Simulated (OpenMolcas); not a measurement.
# Pd⁵⁺ among point charges: CASSCF and CASPT2 levels and susceptibility

Aim: the splitting of the states of Pd⁵⁺ in the field of 4 point charges, its lowest levels with spin-orbit coupling and its magnetic susceptibility.

The numbers are computed with OpenMolcas 26.06 (state-averaged CASSCF and CASPT2, spin-orbit coupling by RASSI with atomic mean-field integrals), except any that are marked as measured or tabulated.

**1. The system**

| Property | Result |
| --- | --- |
| Species | Pd⁵⁺ (palladium, Z = 46, 41 electrons) |
| Basis | ANO-RCC-VDZP [6s5p3d1f], 43 functions |
| Scalar Hamiltonian | DKH2, point nucleus |
| Inactive shells | 1s 2s 2p 3s 3p 3d 4s 4p |
| Active space | 5 electrons in 5 orbitals (4d) |
| Some configurations of this space | 4d5 |
| Orbitals | optimised for each spin and parity, averaged over all roots |

The outer shells:

4d5
```
4d [↑ ][↑ ][↑ ][↑ ][↑ ]
```

The ion sits among 4 point charges of -1 e arranged as a tetrahedron (Td), 2.03 Å from the ion.

Each step is its own input file, run in one work folder so that later steps find the files of earlier ones. Labels, J, g values, rates, χT and fits are worked out afterwards by a script from the matrices that RASSI stores.

**2. GATEWAY and SEWARD: basis and integrals**

Contents of a.inp:

```
&GATEWAY
Coord
1

Pd 0.0 0.0 0.0
Basis=ANO-RCC-VDZP
Group=NoSym
NoMove
AngMom=0.0 0.0 0.0
AMFI
XField
4 Angstrom 0
1.172021 1.172021 1.172021 -1.000000
1.172021 -1.172021 -1.172021 -1.000000
-1.172021 1.172021 -1.172021 -1.000000
-1.172021 -1.172021 1.172021 -1.000000
&SEWARD
```

The run is started by

```sh
$ OMP_NUM_THREADS=1 MOLCAS_MEM=1689 MOLCAS_PROJECT=a pymolcas a.inp > a.log
```

Output:

```text
Basis set label: PD.ANO-RCC...6S5P3D1F.

      Electronic valence basis set:
      ------------------
      Associated Effective Charge  46.000000 au
      Associated Actual Charge     46.000000 au
      Nuclear Model: Point charge

      Shell  nPrim  nBasis  Cartesian Spherical Contaminant
         s      21       6        X
         p      18       5        X
         d      13       3                 X
         f       6       1                 X
                  Relativistic Douglas-Kroll-Hess integrals:
                    - DKH order of Hamiltonian: 2
                    - DKH order of Properties : 0
                  Atomic mean-field integrals
```

**3. Reference wave functions, sextets, 1 root**

Contents of a.inp:

```
&RASSCF
FileOrb=start.orb
Symmetry=1
Spin=6
nActEl=5 0 0
Inactive=18
Ras2=5
CIRoot=1 1 1
SDav=1
CIMx=300
Iter=120 100
PrWF=0.3
OrbListing=Nothing
MaxOrb=0
>>> COPY $Project.JobIph JOB001
```

start.orb holds the contracted functions of the basis, ordered by shell, or the orbitals of the step before.

Output:

```text
Wave function specifications:
      -----------------------------

      Number of closed shell electrons          36
      Number of electrons in active shells       5
      Max number of holes in RAS1 space          0
      Max nr of electrons in RAS3 space          0
      Number of inactive orbitals               18
      Number of active orbitals                  5
      Number of secondary orbitals              20
      Spin quantum number                      2.5
      State symmetry                             1
Orbital specifications:
      -----------------------

      Symmetry species                           1
                                                 a
      Frozen orbitals                            0
      Inactive orbitals                         18
      Active orbitals                            5
      RAS1 orbitals                              0
      RAS2 orbitals                              5
      RAS3 orbitals                              0
      Secondary orbitals                        20
      Deleted orbitals                           0
      Number of basis functions                 43
      Number of CSFs                             1
      Number of root(s) required                 1
      Iter CI   SX   CI       RASSCF       Energy    max ROT     max BLB   max BLB  Level Ln srch  Step   QN
          iter iter root      energy       change     param      element    value   shift minimum  type update
 Nr of preliminary CI iterations:   1
      Total energies have been shifted. Add                -5000.00 au
        1   1    7    1   -40.02273887    0.00E+00   2.43E-01*  16  26 1  7.46E-01*  0.00   0.00    SX    NO
        2   1    7    1   -41.10632774   -1.08E+00*  4.31E-02   18  31 1  1.81E-01*  0.00   0.00    SX    NO
        3   1    7    1   -41.13643647   -3.01E-02* -2.06E-03   18  31 1  2.48E-02*  0.00   0.00    SX    NO
        4   1    6    1   -41.13668161   -2.45E-04*  1.05E-03   21  34 1  1.80E-03*  0.00   0.00    SX    NO
        5   1    5    1   -41.13668996   -8.34E-06*  1.84E-04   18  31 1  8.60E-04*  0.00   0.79    QN   YES
        6   1    4    1   -41.13669067   -7.16E-07*  7.43E-06   18  28 1 -2.52E-05   0.00   1.01    QN   YES
        7   1    3    1   -41.13669067   -9.55E-10   2.59E-06   18  19 1  5.03E-06   0.00   1.18    QN   YES
      Convergence after  7 iterations
        8   1    3    1   -41.13669067   -4.82E-11   2.59E-06   18  28 1  7.41E-07   0.00   1.18    QN   YES
      Natural orbitals and occupation numbers for root  1
      sym 1:   1.000000   1.000000   1.000000   1.000000   1.000000
::    RASSCF root number  1 Total energy:  -5041.13669067
```

**4. CASSCF: quartets, 24 roots**

Contents of a.inp:

```
&RASSCF
FileOrb=start.orb
Symmetry=1
Spin=4
nActEl=5 0 0
Inactive=18
Ras2=5
CIRoot=24 24 1
SDav=24
CIMx=300
Iter=120 100
PrWF=0.3
OrbListing=Nothing
MaxOrb=0
>>> COPY $Project.JobIph JOB002
```

Output (excerpt; [...] marks lines left out):

```text
[...]
      Number of active orbitals                  5
[...]
      Spin quantum number                      1.5
[...]
      Active orbitals                            5
[...]
      Number of CSFs                            24
      Number of root(s) required                24
[...]
      Convergence after  7 iterations
[...]
      Natural orbitals and occupation numbers for root  1
      sym 1:   0.764863   0.953730   1.238375   0.994653   1.048381
      Natural orbitals and occupation numbers for root  2
      sym 1:   1.069385   0.930693   1.217654   0.995977   0.786291
      Natural orbitals and occupation numbers for root  3
      sym 1:   0.933628   0.996932   1.066683   0.782383   1.220375
::    RASSCF root number  1 Total energy:  -5040.98670508
::    RASSCF root number  2 Total energy:  -5040.98670508
::    RASSCF root number  3 Total energy:  -5040.98670508
[...]
::    RASSCF root number 21 Total energy:  -5040.88634909
::    RASSCF root number 22 Total energy:  -5040.88633738
::    RASSCF root number 23 Total energy:  -5040.88633738
::    RASSCF root number 24 Total energy:  -5040.88633738
```

**5. Reference wave functions, doublets, 75 roots**

Contents of a.inp:

```
&RASSCF
FileOrb=start.orb
Symmetry=1
Spin=2
nActEl=5 0 0
Inactive=18
Ras2=5
CIRoot=75 75 1
SDav=75
CIMx=300
Iter=120 100
PrWF=0.3
OrbListing=Nothing
MaxOrb=0
>>> COPY $Project.JobIph JOB003
```

Output (excerpt; [...] marks lines left out):

```text
[...]
      Number of active orbitals                  5
[...]
      Spin quantum number                      0.5
[...]
      Active orbitals                            5
[...]
      Number of CSFs                            75
      Number of root(s) required                75
[...]
      Convergence after  6 iterations
[...]
      Natural orbitals and occupation numbers for root  1
      sym 1:   0.837013   0.983611   1.177092   0.843385   1.158899
      Natural orbitals and occupation numbers for root  2
      sym 1:   0.838276   1.177499   1.157811   0.843950   0.982464
      Natural orbitals and occupation numbers for root  3
      sym 1:   0.850234   1.179457   1.150470   0.972447   0.847391
::    RASSCF root number  1 Total energy:  -5040.92135174
::    RASSCF root number  2 Total energy:  -5040.92135174
::    RASSCF root number  3 Total energy:  -5040.92135174
[...]
::    RASSCF root number 27 Total energy:  -5040.87102926
::    RASSCF root number 28 Total energy:  -5040.87102926
::    RASSCF root number 29 Total energy:  -5040.87084263
::    RASSCF root number 30 Total energy:  -5040.87084263
```

**6. State interaction with spin-orbit coupling**

Contents of a.inp:

```
&RASSI
NrOfJobIphs=3 1 24 75
1
1 2 3 4 5 6 7 8 9 10 11 12 13 14 15 16 17 18 19 20 21 22 23 24
1 2 3 4 5 6 7 8 9 10 11 12 13 14 15 16 17 18 19 20 21 22 23 24 25 26 27
28 29 30 31 32 33 34 35 36 37 38 39 40 41 42 43 44 45 46 47 48 49 50 51
52 53 54 55 56 57 58 59 60 61 62 63 64 65 66 67 68 69 70 71 72 73 74 75
IphNames
JOB001
JOB002
JOB003
EJob
SpinOrbit
DIPRint=1.0
SOCoupling=1000.0
Subsets=2
Property=9
'ANGMOM' 1 'ANGMOM' 2 'ANGMOM' 3 'MLTPL  1' 1 'MLTPL  1' 2 'MLTPL  1' 3
'AMFI' 1 'AMFI' 2 'AMFI' 3
SOProperty=3
'ANGMOM' 1 'ANGMOM' 2 'ANGMOM' 3
```

Output (excerpt; [...] marks lines left out):

```text
SPIN-FREE ENERGIES:
  (Shifted by EMIN (a.u.) =      -5041.1366906729)
 SF State       Relative EMIN(au)   Rel lowest level(eV)    D:o, cm**(-1)      L_eff
     1             0.0000000000        0.0000000000              0.0000         0.0
     2             0.1499855962        4.0813159903          32918.0334         4.0
     3             0.1499855962        4.0813159903          32918.0334         4.0
     4             0.1499855962        4.0813159903          32918.0334         4.0
     5             0.1505716243        4.0972626254          33046.6517         4.0
     6             0.1505716243        4.0972626254          33046.6517         4.0
     7             0.1505716243        4.0972626254          33046.6517         4.0
     8             0.1505838034        4.0975940372          33049.3247         4.0
     9             0.1506223715        4.0986435294          33057.7895         4.0
    10             0.1506223715        4.0986435294          33057.7895         4.0
[...]
Eigenvalues of complex Hamiltonian:
   -----------------------------------
  (Shifted by EMIN (a.u.) =      -5041.1366906729)
 SO State       Relative EMIN(au)   Rel lowest level(eV)    D:o, cm**(-1)     J-value
     1            -0.0024803830        0.0000000000              0.0000         1.5
     2            -0.0024803830        0.0000000000              0.0000         2.3
     3            -0.0024803830        0.0000000000              0.0000         2.0
     4            -0.0024803830        0.0000000000              0.0000         2.1
     5            -0.0024801596        0.0000060774              0.0490         2.0
     6            -0.0024801596        0.0000060774              0.0490         2.0
     7             0.1445189802        4.0000564496          32262.6310         1.5
     8             0.1445189802        4.0000564496          32262.6310         2.5
     9             0.1445189802        4.0000564496          32262.6310         2.5
    10             0.1445189802        4.0000564496          32262.6310         1.5
    11             0.1457024758        4.0322610066          32522.3783         2.0
[...]
```

Time for these steps: 22 s (1 thread of Intel Xeon 6975P-C (Granite Rapids), shared host).

Spin-free states, with their symmetry labels:

```tsv
state	degeneracy	E (cm-1)	free-ion L (%)
6A1	1	0	S (100)
4T1	3	32918	G (98)
4T2	3	33047	G (100)
4A1	1	33049	G (100)
4E	2	33058	G (100)
4T1	3	38776	P (98)
4T2	3	40612	D (100)
4E	2	40635	D (100)
2T2	3	47261	I (98)
2T1	3	47331	I (99)
2A2	1	47334	I (99)
2T2	3	47390	I (100)
2A1	1	47407	I (100)
2E	2	47416	I (100)
2T2	3	53488	D (79)
2E	2	53952	D (98)
4A2	1	54827	F (100)
4T2	3	54944	F (100)
4T1	3	54946	F (100)
2T1	3	55115	F (98)
2A2	1	55225	F (99)
2T2	3	55490	F (78)
2T1	3	58306	H (93)
2E	2	58347	H (86)
```

With spin-orbit coupling:

```csv
E (cm-1),Degeneracy,Label,2S+1,g
0.0,6,,6,
32263,4,Γ8,4,
32522,2,Γ7,4,1.07 1.07 1.07
32815,2,Γ6,4,1.39 1.39 1.39
32863,4,Γ8,4,
32921,2,Γ7,4,0.25 0.25 0.25
33037,4,Γ8,4,
33052,2,Γ7,4,1.37 1.37 1.37
33053,4,Γ8,4,
33078,2,Γ6,4,2.11 2.11 2.11
33147,2,Γ6,4,0.83 0.83 0.83
33182,4,Γ8,4,
33297,4,Γ8,4,
36110,2,Γ7,4,2.44 2.44 2.44
36234,4,Γ8,4,
37027,4,Γ8,4,
38197,2,Γ6,4,2.09 2.09 2.09
40255,2,Γ7,4,4.28 4.28 4.28
40473,4,Γ8,4,
40598,2,Γ6,4,3.29 3.29 3.29
41944,2,Γ6,4,0.56 0.56 0.56
42558,2,Γ7,4,2.43 2.43 2.43
42566,4,Γ8,4,
42781,4,Γ8,4,
```

The table of states holds 24 of 43 computed; the rest, higher up, is left out. Principal g values are given for doublets only; a zero marks a field direction without first-order Zeeman splitting.

Powder χT (cm³ K/mol): 4.36 at 2 K, 4.36 at 5 K, 4.36 at 10 K, 4.36 at 20 K, 4.36 at 50 K, 4.36 at 100 K, 4.36 at 150 K, 4.36 at 200 K, 4.36 at 250 K, 4.36 at 300 K.

A ligand-field fit to the states below 45000 cm-1 gives 10Dq = -907 cm-1, B = 1085 cm-1 and C = 4438 cm-1 (C/B = 4.09), with a deviation of 9 cm-1.

Orbitals of the lowest block (energies include the constant potential of the surroundings):

```tsv
shell	space	energy (hartree)	mean occupation	⟨r²⟩ (bohr²)
1s	inactive	-900.9148	2.000	0.00133
2s	inactive	-136.2573	2.000	0.0224
2p	inactive	-122.1900	6.000	0.0177
3s	inactive	-27.4284	2.000	0.163
3p	inactive	-22.6725	6.000	0.165
3d	inactive	-15.0930	10.000	0.151
4s	inactive	-5.5985	2.000	1.02
4p	inactive	-4.0930	6.000	1.15
4d	RAS2		5.000	1.68
```

[end of part 1 of 2]
